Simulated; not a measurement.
Crystal: ZrPbO3.

```xyz
5
Lattice="4.2089 0.0000 0.0000 0.0000 4.2089 0.0000 0.0000 0.0000 4.2089" Properties=species:S:1:pos:R:3 pbc="T T T"
Pb    2.1045    2.1045    2.1045
Zr    0.0000    0.0000    0.0000
O     0.0000    2.1045    0.0000
O     0.0000    0.0000    2.1045
O     2.1045    0.0000    0.0000
```

The cell is a database's computed one.

* Program: an electronic-structure code
* Task: relaxation of cell and atoms
* Functional: RPBE
* Dispersion: D3(BJ)
* Potentials or basis: built-in PAW
* Cutoff: 420 eV (not typed: the program's choice for these potentials)
* k mesh: 6 × 6 × 6
* Occupations: fermi-dirac, width 0.05 eV
* Spin: no spin polarisation

At the start: volume 14.91 Å³/atom.

How do energy, volume and symmetry change on relaxing?

It ends after 8 steps and the volume is 13.26 Å³/atom (-11.1 %); space group Pm-3m (No. 221, to 0.05 Å).

The path:
```csv
step,energy change (eV),largest force (eV/Å),volume (Å³)
1,0.0000,0.0000,74.56
2,-0.4749,0.0000,64.18
3,-0.5148,0.0000,66.92
4,-0.5182,0.0000,66.47
5,-0.5183,0.0000,66.45
6,-0.5057,0.0000,66.45
7,-0.5063,0.0000,66.32
8,-0.5058,0.0000,66.32
```

Final structure:
```xyz
5
Lattice="4.0478 0.0000 0.0000 0.0000 4.0478 0.0000 0.0000 0.0000 4.0478" Properties=species:S:1:pos:R:3 pbc="T T T"
Pb    2.0239    2.0239    2.0239
Zr    0.0000    0.0000    0.0000
O     0.0000    2.0239    0.0000
O     0.0000    0.0000    2.0239
O     2.0239    0.0000    0.0000
```

Caveat: the plane-wave basis is chosen anew once the cell has moved, so the energies of steps on either side of that aren't comparable; the pressure holds a Pulay correction of +0.5 GPa for the finite cutoff; the PAW data sets come from PBE, with cores solved anew for the run's functional, which leaves a small shift of forces and pressure.

Run time: a run of the RPBE+D3(BJ) cell relaxation behind this (5 atoms in its input) took 17 s of wall time on one thread of Intel Xeon at 2.3 GHz, with a peak memory of 0.41 GiB. Command: `dft run input.yaml --threads 1 --pin off --max-ram 3584MiB --backend cpu --events-out ev --progress --plain --runs-dir out`. The host was shared, and the program was a development build.
